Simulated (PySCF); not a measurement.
# C8H8O: NMR shifts and electronic excitations in gas and solvents

Aim: compute the NMR shifts and electronic excitations of C8H8O (`C=COc1ccccc1`), and see what a dielectric continuum does where one was used.

The runs use PySCF 2.14.0, with density-fitted response routines of our own; the level of theory stands in each step. All values are computed, except where a source is named. Atoms count from 0, in the outputs and in this text.

**The experiment to reproduce.**

Pretsch, Buehlmann, Badertscher, Structure Determination of Organic Compounds, 4th ed. (2009) reports, for a solution: 1H shift of H11 against TMS 6.64 ppm; 1H shift of H10 against TMS 4.4 ppm; 1H shift of H9 against TMS 4.74 ppm.

How close the calculation comes is told below.

## Step 1: Starting geometry

17 atoms, charge 0, multiplicity 1; geometry from: GFN2-xTB. The atoms were then displaced at random by about 0.01 Å, so the start is not that level's minimum.

Bonds of the start (Å): C0–C1 1.35, C1–O2 1.36, O2–C3 1.31, C3–C4 1.41, C4–C5 1.38, C5–C6 1.37, C6–C7 1.39, C7–C8 1.37, C8–C3 1.39, C0–H9 1.07, C0–H10 1.06, C1–H11 1.07, C4–H12 1.06, C5–H13 1.09, C6–H14 1.09, C7–H15 1.08, C8–H16 1.10.

## Step 2: Optimising the geometry at PBE0-D3(BJ)/def2-SVP

What the job is given:

```
{"job": {"xc": "PBE0", "basis": "def2-SVP", "d3": "d3bj", "grid": 1, "shake": 0.01, "kind": "geom"}, "charge": 0, "multiplicity": 1}
C      3.522280     0.056340    -0.600980
C      2.188770    -0.098500    -0.705210
O      1.401960    -0.312380     0.386330
C      0.100780    -0.141410     0.315030
C     -0.699370    -0.852980     1.237840
C     -2.074280    -0.710110     1.252360
C     -2.688570     0.111150     0.337800
C     -1.922870     0.827160    -0.580270
C     -0.561000     0.709450    -0.568840
H      3.987040     0.101280     0.362330
H      4.099810     0.194060    -1.473540
H      1.691170    -0.123640    -1.653930
H     -0.218680    -1.477690     1.943150
H     -2.671530    -1.262830     1.983390
H     -3.777410     0.199670     0.340010
H     -2.418970     1.495260    -1.275420
H      0.024350     1.297000    -1.289870
```

The run is started by

```console
$ OMP_NUM_THREADS=1 python probes_run.py task.json out
```

This one command runs all jobs of the session in turn.

What it wrote:

```text
step   0  E = -384.13557522  max force = 0.052955
step   1  E = -384.14191513  max force = 0.015347
step   2  E = -384.14225966  max force = 0.007199
step   3  E = -384.14236737  max force = 0.005254
step   4  E = -384.14251210  max force = 0.001205
step   5  E = -384.14251412  max force = 0.001746
step   6  E = -384.14254382  max force = 0.000529
step   7  E = -384.14254999  max force = 0.000280
optimisation converged
```

Run time: 98 s. Hardware: 1 thread of Arm Neoverse V1, shared host; peak memory 0.68 GiB.

Along the way:

```tsv
step	energy from step 0 (eV)	largest force component (eV/Å)
0	0.0000	2.7231
1	-0.1725	0.7892
2	-0.1819	0.3702
3	-0.1848	0.2702
4	-0.1888	0.0620
5	-0.1888	0.0898
6	-0.1896	0.0272
7	-0.1898	0.0144
```

Close pairs (by a distance rule), those that changed most:

```tsv
bond	before (Å)	after (Å)	change (Å)
O2–C3	1.314	1.361	+0.047
C0–H10	1.055	1.090	+0.035
C4–H12	1.058	1.091	+0.034
C7–C8	1.367	1.395	+0.028
C1–H11	1.072	1.097	+0.025
C5–C6	1.374	1.396	+0.022
C0–H9	1.071	1.092	+0.021
C3–C4	1.414	1.397	-0.016
```

The end geometry stands in the next job.

```tsv
at the end point	value
point group (found at 0.08 Å tolerance)	C1
rotational constants (GHz, main isotopes)	4.955, 0.993, 0.840
dipole moment (D)	1.03
```

## Step 3: NMR shieldings: PBE0/pcSseg-1 in acetone

What the job is given:

```
{"job": {"kind": "nmr", "xc": "PBE0", "basis": "pcSseg-1", "solvent": "acetone", "pop": true}, "charge": 0, "multiplicity": 1}
C      3.463013     0.300258    -0.606960
C      2.192250    -0.088154    -0.689519
O      1.436543    -0.319167     0.412367
C      0.085072    -0.178534     0.337622
C     -0.677606    -0.932121     1.233915
C     -2.063010    -0.816799     1.225163
C     -2.697507     0.041848     0.325123
C     -1.929178     0.793908    -0.559963
C     -0.537803     0.695275    -0.556954
H      3.928791     0.498506     0.360392
H      4.056669     0.404931    -1.515025
H      1.694074    -0.293500    -1.645134
H     -0.161125    -1.601963     1.923657
H     -2.655275    -1.409313     1.926635
H     -3.786100     0.127196     0.319149
H     -2.413522     1.479590    -1.259450
H      0.061060     1.312106    -1.229834
```

Method: GIAO PBE0/pcSseg-1 NMR shielding, non-relativistic, IEF-PCM acetone.

What it wrote:

```text
coarse grid: 14736 points
cycle   1  E = -384.2362541432  dE =  1.529e+00  |g| = 5.353e-01  |ddm| = 3.970e+00
cycle   2  E = -384.2158772834  dE =  2.038e-02  |g| = 6.362e-01  |ddm| = 9.518e-01
cycle   3  E = -384.2975010237  dE = -8.162e-02  |g| = 8.273e-02  |ddm| = 4.991e-01
cycle   4  E = -384.2989839853  dE = -1.483e-03  |g| = 2.980e-02  |ddm| = 9.122e-02
cycle   5  E = -384.2992003354  dE = -2.164e-04  |g| = 9.907e-03  |ddm| = 3.329e-02
cycle   6  E = -384.2992216522  dE = -2.132e-05  |g| = 3.132e-03  |ddm| = 9.793e-03
cycle   7  E = -384.2992237449  dE = -2.093e-06  |g| = 7.438e-04  |ddm| = 2.839e-03
final grid: 143848 points
cycle   8  E = -384.3630929521  dE = -3.098e-05  |g| = 1.174e-02  |ddm| = 4.573e-02
cycle   9  E = -384.3630608079  dE =  3.214e-05  |g| = 1.781e-02  |ddm| = 2.080e-02
cycle  10  E = -384.3631202401  dE = -5.943e-05  |g| = 1.872e-03  |ddm| = 1.322e-02
cycle  11  E = -384.3631210781  dE = -8.380e-07  |g| = 2.742e-04  |ddm| = 1.865e-03
cycle  12  E = -384.3631210913  dE = -1.323e-08  |g| = 1.428e-04  |ddm| = 3.125e-04
cycle  13  E = -384.3631210963  dE = -5.040e-09  |g| = 2.248e-05  |ddm| = 1.192e-04
cycle  14  E = -384.3631210964  dE = -1.006e-10  |g| = 9.008e-06  |ddm| = 2.751e-05
converged SCF energy = -384.3631210964

GIAO shielding tensors (ppm)
atom      isotropic    diamagn.    paramagn.     s11        s22        s33       span
  0 C       83.499     255.958    -172.459    -22.273    109.650    163.120    185.393
  1 C       28.951     255.877    -226.926    -79.913     67.248     99.518    179.431
  2 O      148.632     400.525    -251.893     81.927    125.614    238.355    156.428
  3 C       22.073     255.005    -232.932    -67.352     21.048    112.523    179.875
  4 C       61.399     252.562    -191.163    -28.042     47.028    165.212    193.254
  5 C       48.553     253.602    -205.049    -60.826     31.303    175.182    236.008
  6 C       56.101     254.225    -198.124    -52.327     42.384    178.247    230.574
  7 C       48.368     253.472    -205.103    -61.495     31.550    175.050    236.544
  8 C       65.255     257.093    -191.838    -25.468     47.798    173.437    198.905
  9 H       26.032      30.394      -4.362     22.928     24.705     30.464      7.536
 10 H       26.323      27.875      -1.552     23.885     25.376     29.709      5.825
 11 H       24.597      31.273      -6.677     22.476     22.970     28.344      5.869
 12 H       23.919      31.326      -7.408     20.041     24.059     27.656      7.615
 13 H       23.576      28.979      -5.403     20.134     24.339     26.254      6.120
 14 H       23.863      28.962      -5.100     20.607     24.779     26.202      5.596
 15 H       23.587      29.887      -6.301     20.096     24.146     26.518      6.422
 16 H       24.188      32.774      -8.586     19.920     23.957     28.686      8.766
```

Run time: 29 s. Hardware: 1 thread of Arm Neoverse V1, shared host; peak memory 0.99 GiB.

Shifts follow as δ = σ(reference) − σ, with reference shieldings (ppm) from runs at the same level and on the same kind of geometry: 1H TMS 31.24, 13C TMS 185.4, 17O H2O 342.8. The references are single molecules in the same continuum, so shifts against H2O, NH3, PH3, H3PO4 or CFCl3 are not on the usual liquid scales and can be off by tens of ppm. Atoms listed in one row are averaged.

```tsv
atoms	environment	σ (ppm)	δ (ppm)	measured
C3	aromatic carbon bearing oxygen	22.1	163.4	–
C1	alkene carbon bearing oxygen	29.0	156.5	–
C5, C7	aromatic CH	48.5	137.0	–
C6	aromatic CH	56.1	129.3	–
C4, C8	aromatic CH	63.3	122.1	–
C0	β carbon of an enol-ether or enamine type C=C	83.5	101.9	–
H13, H15	hydrogen on an aromatic CH	23.58	7.66	–
H14	hydrogen on an aromatic CH	23.86	7.38	–
H12, H16	hydrogen on an aromatic CH	24.05	7.19	–
H11	hydrogen on an alkene carbon bearing oxygen	24.60	6.64	6.64
H9	hydrogen on a β carbon of an enol-ether or enamine type C=C	26.03	5.21	4.74
H10	hydrogen on a β carbon of an enol-ether or enamine type C=C	26.32	4.92	4.40
O2	ether oxygen	148.6	194.1	–
```

Measured values: solution, not stated per compound (mostly CDCl3 or CCl4); Pretsch, Buehlmann, Badertscher, Structure Determination of Organic Compounds, 4th ed. (2009), against TMS.

Charges from the same density, by scheme (e):

```tsv
atoms	Mulliken	IAO	Hirshfeld	ESP fit
C0	-0.26	-0.38	-0.14	-0.64
C1	0.05	0.05	0.03	0.14
O2	-0.45	-0.30	-0.10	-0.30
C3	0.18	0.19	0.07	0.42
C4, C8	-0.12	-0.20	-0.07	-0.33
C5, C7	-0.10	-0.15	-0.05	-0.09
C6	-0.10	-0.18	-0.06	-0.27
```

Mayer bond orders: C0–C1 1.94, C1–O2 0.97, O2–C3 0.94, C3–C4 1.39, C4–C5 1.45, C5–C6 1.41, C6–C7 1.44, C7–C8 1.43, C8–C3 1.38.

Ring of atoms C3, C4, C5, C6, C7, C8: NICS(0) -9.5, NICS(1) -11.3, NICS(1)zz -27.9 ppm (means of both faces).

## Step 4: Nuclear shieldings: PBE0/pcSseg-1 in chloroform

The job, as its differences from that of step 3:

```diff
@@ -1,2 +1,2 @@
-{"job": {"kind": "nmr", "xc": "PBE0", "basis": "pcSseg-1", "solvent": "acetone", "pop": true}, "charge": 0, "multiplicity": 1}
+{"job": {"kind": "nmr", "xc": "PBE0", "basis": "pcSseg-1", "solvent": "chloroform", "pop": false}, "charge": 0, "multiplicity": 1}
 C      3.463013     0.300258    -0.606960
```

Level: GIAO PBE0/pcSseg-1 NMR shielding, non-relativistic, IEF-PCM chloroform.

What it wrote:

```text
coarse grid: 14736 points
cycle   1  E = -384.2335659211  dE =  1.531e+00  |g| = 5.384e-01  |ddm| = 3.971e+00
cycle   2  E = -384.2115282893  dE =  2.204e-02  |g| = 6.447e-01  |ddm| = 9.781e-01
cycle   3  E = -384.2955063691  dE = -8.398e-02  |g| = 8.592e-02  |ddm| = 5.172e-01
cycle   4  E = -384.2971121967  dE = -1.606e-03  |g| = 3.203e-02  |ddm| = 9.843e-02
cycle   5  E = -384.2973602815  dE = -2.481e-04  |g| = 1.149e-02  |ddm| = 3.724e-02
cycle   6  E = -384.2973888741  dE = -2.859e-05  |g| = 3.337e-03  |ddm| = 1.133e-02
cycle   7  E = -384.2973911640  dE = -2.290e-06  |g| = 8.513e-04  |ddm| = 3.074e-03
final grid: 143848 points
cycle   8  E = -384.3612810633  dE = -3.052e-05  |g| = 1.179e-02  |ddm| = 4.548e-02
cycle   9  E = -384.3612472647  dE =  3.380e-05  |g| = 1.806e-02  |ddm| = 2.126e-02
cycle  10  E = -384.3613085501  dE = -6.129e-05  |g| = 1.938e-03  |ddm| = 1.360e-02
cycle  11  E = -384.3613094589  dE = -9.088e-07  |g| = 3.049e-04  |ddm| = 1.992e-03
cycle  12  E = -384.3613094762  dE = -1.726e-08  |g| = 1.507e-04  |ddm| = 3.555e-04
cycle  13  E = -384.3613094818  dE = -5.682e-09  |g| = 2.418e-05  |ddm| = 1.315e-04
cycle  14  E = -384.3613094820  dE = -1.121e-10  |g| = 1.109e-05  |ddm| = 3.058e-05
converged SCF energy = -384.3613094820

GIAO shielding tensors (ppm)
atom      isotropic    diamagn.    paramagn.     s11        s22        s33       span
  0 C       83.314     255.846    -172.532    -22.481    109.597    162.826    185.307
  1 C       29.330     255.808    -226.478    -79.194     67.796     99.388    178.582
  2 O      147.636     400.303    -252.668     80.439    124.403    238.065    157.626
  3 C       21.972     254.855    -232.884    -67.248     20.520    112.643    179.891
  4 C       61.236     252.587    -191.351    -28.312     47.056    164.963    193.275
  5 C       48.682     253.667    -204.985    -60.826     32.095    174.777    235.603
  6 C       56.331     254.201    -197.870    -52.033     43.227    177.798    229.831
  7 C       48.650     253.512    -204.862    -61.274     32.596    174.629    235.903
  8 C       65.551     257.188    -191.637    -25.297     48.849    173.103    198.400
  9 H       26.038      30.408      -4.370     22.944     24.701     30.470      7.525
 10 H       26.391      27.936      -1.545     23.927     25.465     29.782      5.855
 11 H       24.681      31.398      -6.717     22.588     23.022     28.433      5.845
 12 H       23.956      31.365      -7.409     20.093     24.075     27.701      7.609
 13 H       23.644      29.012      -5.368     20.228     24.375     26.330      6.102
 14 H       23.935      28.966      -5.031     20.692     24.828     26.285      5.593
 15 H       23.665      29.932      -6.266     20.193     24.196     26.607      6.414
 16 H       24.274      32.885      -8.611     20.032     24.007     28.783      8.751
```

Wall time 31 s (1 thread of Arm Neoverse V1, shared host); peak memory 1.1 GiB.

Key values: δ C3 163.2, C1 155.8, C5 136.5, C6 128.8, H13 7.59, H14 7.31 ppm (means over like atoms).

## Step 5: Nuclear shieldings: WP04/pcSseg-1 in chloroform

The job, as its differences from that of step 4:

```diff
@@ -1,2 +1,2 @@
-{"job": {"kind": "nmr", "xc": "PBE0", "basis": "pcSseg-1", "solvent": "chloroform", "pop": false}, "charge": 0, "multiplicity": 1}
+{"job": {"kind": "nmr", "xc": "WP04", "basis": "pcSseg-1", "solvent": "chloroform", "pop": false}, "charge": 0, "multiplicity": 1}
 C      3.463013     0.300258    -0.606960
```

Level: GIAO WP04/pcSseg-1 NMR shielding, non-relativistic, IEF-PCM chloroform.

What it wrote:

```text
coarse grid: 14736 points
cycle   1  E = -393.6989322589  dE =  1.337e+00  |g| = 8.726e-01  |ddm| = 4.099e+00
cycle   2  E = -393.5835046339  dE =  1.154e-01  |g| = 1.169e+00  |ddm| = 1.655e+00
cycle   3  E = -393.8507456725  dE = -2.672e-01  |g| = 1.999e-01  |ddm| = 1.006e+00
cycle   4  E = -393.8585281345  dE = -7.782e-03  |g| = 4.366e-02  |ddm| = 1.652e-01
cycle   5  E = -393.8588562135  dE = -3.281e-04  |g| = 2.240e-02  |ddm| = 4.600e-02
cycle   6  E = -393.8589755925  dE = -1.194e-04  |g| = 6.212e-03  |ddm| = 2.177e-02
cycle   7  E = -393.8589839255  dE = -8.333e-06  |g| = 2.367e-03  |ddm| = 6.163e-03
final grid: 143848 points
cycle   8  E = -393.9545264346  dE = -6.191e-05  |g| = 9.431e-03  |ddm| = 5.873e-02
cycle   9  E = -393.9545043724  dE =  2.206e-05  |g| = 1.404e-02  |ddm| = 1.859e-02
cycle  10  E = -393.9545467998  dE = -4.243e-05  |g| = 2.166e-03  |ddm| = 1.107e-02
cycle  11  E = -393.9545478119  dE = -1.012e-06  |g| = 2.233e-04  |ddm| = 1.844e-03
cycle  12  E = -393.9545478157  dE = -3.786e-09  |g| = 1.755e-04  |ddm| = 2.885e-04
cycle  13  E = -393.9545478235  dE = -7.834e-09  |g| = 3.699e-05  |ddm| = 1.553e-04
cycle  14  E = -393.9545478238  dE = -3.074e-10  |g| = 1.105e-05  |ddm| = 3.439e-05
converged SCF energy = -393.9545478238

GIAO shielding tensors (ppm)
atom      isotropic    diamagn.    paramagn.     s11        s22        s33       span
  0 C       71.401     256.049    -184.648    -33.326     95.922    151.606    184.932
  1 C       17.678     256.127    -238.449    -88.752     54.550     87.236    175.988
  2 O      140.349     402.740    -262.391     80.357    115.284    225.407    145.049
  3 C        8.846     256.206    -247.360    -78.550      6.864     98.222    176.773
  4 C       49.161     254.044    -204.883    -40.626     35.022    153.086    193.712
  5 C       37.478     254.123    -216.645    -71.885     22.689    161.630    233.516
  6 C       44.264     254.310    -210.047    -63.940     32.208    164.522    228.462
  7 C       37.314     254.464    -217.149    -72.673     23.203    161.413    234.086
  8 C       52.753     258.579    -205.826    -38.376     36.702    159.935    198.311
  9 H       26.589      30.961      -4.372     23.661     25.303     30.804      7.142
 10 H       26.913      27.951      -1.038     24.694     26.040     30.004      5.310
 11 H       25.208      32.428      -7.220     23.221     23.394     29.009      5.788
 12 H       24.563      32.192      -7.629     20.825     24.440     28.423      7.598
 13 H       24.298      29.132      -4.834     21.031     24.773     27.092      6.061
 14 H       24.539      28.900      -4.360     21.401     25.141     27.076      5.675
 15 H       24.317      30.414      -6.097     20.994     24.604     27.353      6.359
 16 H       24.833      34.223      -9.389     20.738     24.315     29.448      8.709
```

Wall time 28 s (1 thread of Arm Neoverse V1, shared host); peak memory 1.1 GiB.

Key values: δ C3 164.3, C1 155.4, C5 135.7, C6 128.9, H13 7.24, H14 7.01 ppm (means over like atoms).

## Step 6: NMR shieldings: wB97X-D/pcSseg-1 in chloroform

The job, as its differences from that of step 5:

```diff
@@ -1,2 +1,2 @@
-{"job": {"kind": "nmr", "xc": "WP04", "basis": "pcSseg-1", "solvent": "chloroform", "pop": false}, "charge": 0, "multiplicity": 1}
+{"job": {"kind": "nmr", "xc": "wB97X-D", "basis": "pcSseg-1", "solvent": "chloroform", "pop": false}, "charge": 0, "multiplicity": 1}
 C      3.463013     0.300258    -0.606960
```

Level: GIAO wB97X-D/pcSseg-1 NMR shielding, non-relativistic, IEF-PCM chloroform.

What it wrote:

```text
coarse grid: 14736 points
cycle   1  E = -384.5447853151  dE =  1.879e+00  |g| = 5.317e-01  |ddm| = 3.928e+00
cycle   2  E = -384.5620127226  dE = -1.723e-02  |g| = 5.092e-01  |ddm| = 7.947e-01
cycle   3  E = -384.6061580651  dE = -4.415e-02  |g| = 6.134e-02  |ddm| = 3.377e-01
cycle   4  E = -384.6068080220  dE = -6.500e-04  |g| = 3.095e-02  |ddm| = 7.211e-02
cycle   5  E = -384.6070144979  dE = -2.065e-04  |g| = 8.293e-03  |ddm| = 3.133e-02
cycle   6  E = -384.6070305796  dE = -1.608e-05  |g| = 1.806e-03  |ddm| = 8.918e-03
cycle   7  E = -384.6070316696  dE = -1.090e-06  |g| = 6.566e-04  |ddm| = 2.391e-03
final grid: 143848 points
cycle   8  E = -384.6763097567  dE = -2.117e-04  |g| = 4.838e-03  |ddm| = 5.140e-02
cycle   9  E = -384.6763142544  dE = -4.498e-06  |g| = 3.163e-03  |ddm| = 9.441e-03
cycle  10  E = -384.6763164568  dE = -2.202e-06  |g| = 6.638e-04  |ddm| = 2.808e-03
cycle  11  E = -384.6763165511  dE = -9.428e-08  |g| = 3.917e-04  |ddm| = 1.040e-03
cycle  12  E = -384.6763165831  dE = -3.206e-08  |g| = 6.835e-05  |ddm| = 3.911e-04
cycle  13  E = -384.6763165842  dE = -1.106e-09  |g| = 2.675e-05  |ddm| = 8.336e-05
cycle  14  E = -384.6763165845  dE = -2.392e-10  |g| = 5.739e-06  |ddm| = 4.639e-05
converged SCF energy = -384.6763165845

GIAO shielding tensors (ppm)
atom      isotropic    diamagn.    paramagn.     s11        s22        s33       span
  0 C       82.560     255.938    -173.378    -25.033    109.998    162.716    187.749
  1 C       28.322     255.969    -227.646    -83.809     69.237     99.539    183.349
  2 O      159.515     401.068    -241.553     97.721    138.358    242.467    144.746
  3 C       20.560     255.358    -234.798    -72.287     21.037    112.929    185.216
  4 C       60.249     253.262    -193.013    -31.023     46.736    165.034    196.057
  5 C       47.318     254.340    -207.022    -64.552     31.151    175.356    239.907
  6 C       55.386     254.774    -199.388    -54.917     42.890    178.184    233.101
  7 C       47.430     254.100    -206.671    -64.788     31.764    175.314    240.102
  8 C       64.777     257.823    -193.046    -27.388     48.404    173.314    200.702
  9 H       26.128      30.509      -4.381     22.996     24.762     30.624      7.628
 10 H       26.500      28.022      -1.521     24.021     25.567     29.913      5.892
 11 H       24.782      31.595      -6.813     22.729     23.034     28.583      5.853
 12 H       24.042      31.459      -7.417     20.182     24.122     27.823      7.641
 13 H       23.734      28.982      -5.248     20.374     24.400     26.427      6.053
 14 H       24.034      28.894      -4.860     20.807     24.907     26.389      5.582
 15 H       23.759      29.960      -6.201     20.342     24.240     26.694      6.352
 16 H       24.375      33.098      -8.723     20.155     24.081     28.889      8.734
```

Run time: 36 s. Hardware: 1 thread of Arm Neoverse V1, shared host; peak memory 1.1 GiB.

Key values: δ C3 164.7, C1 157.0, C5 137.9, C6 129.9, H13 7.61, H14 7.33 ppm (means over like atoms).

(Continued in part 2 of 2.)
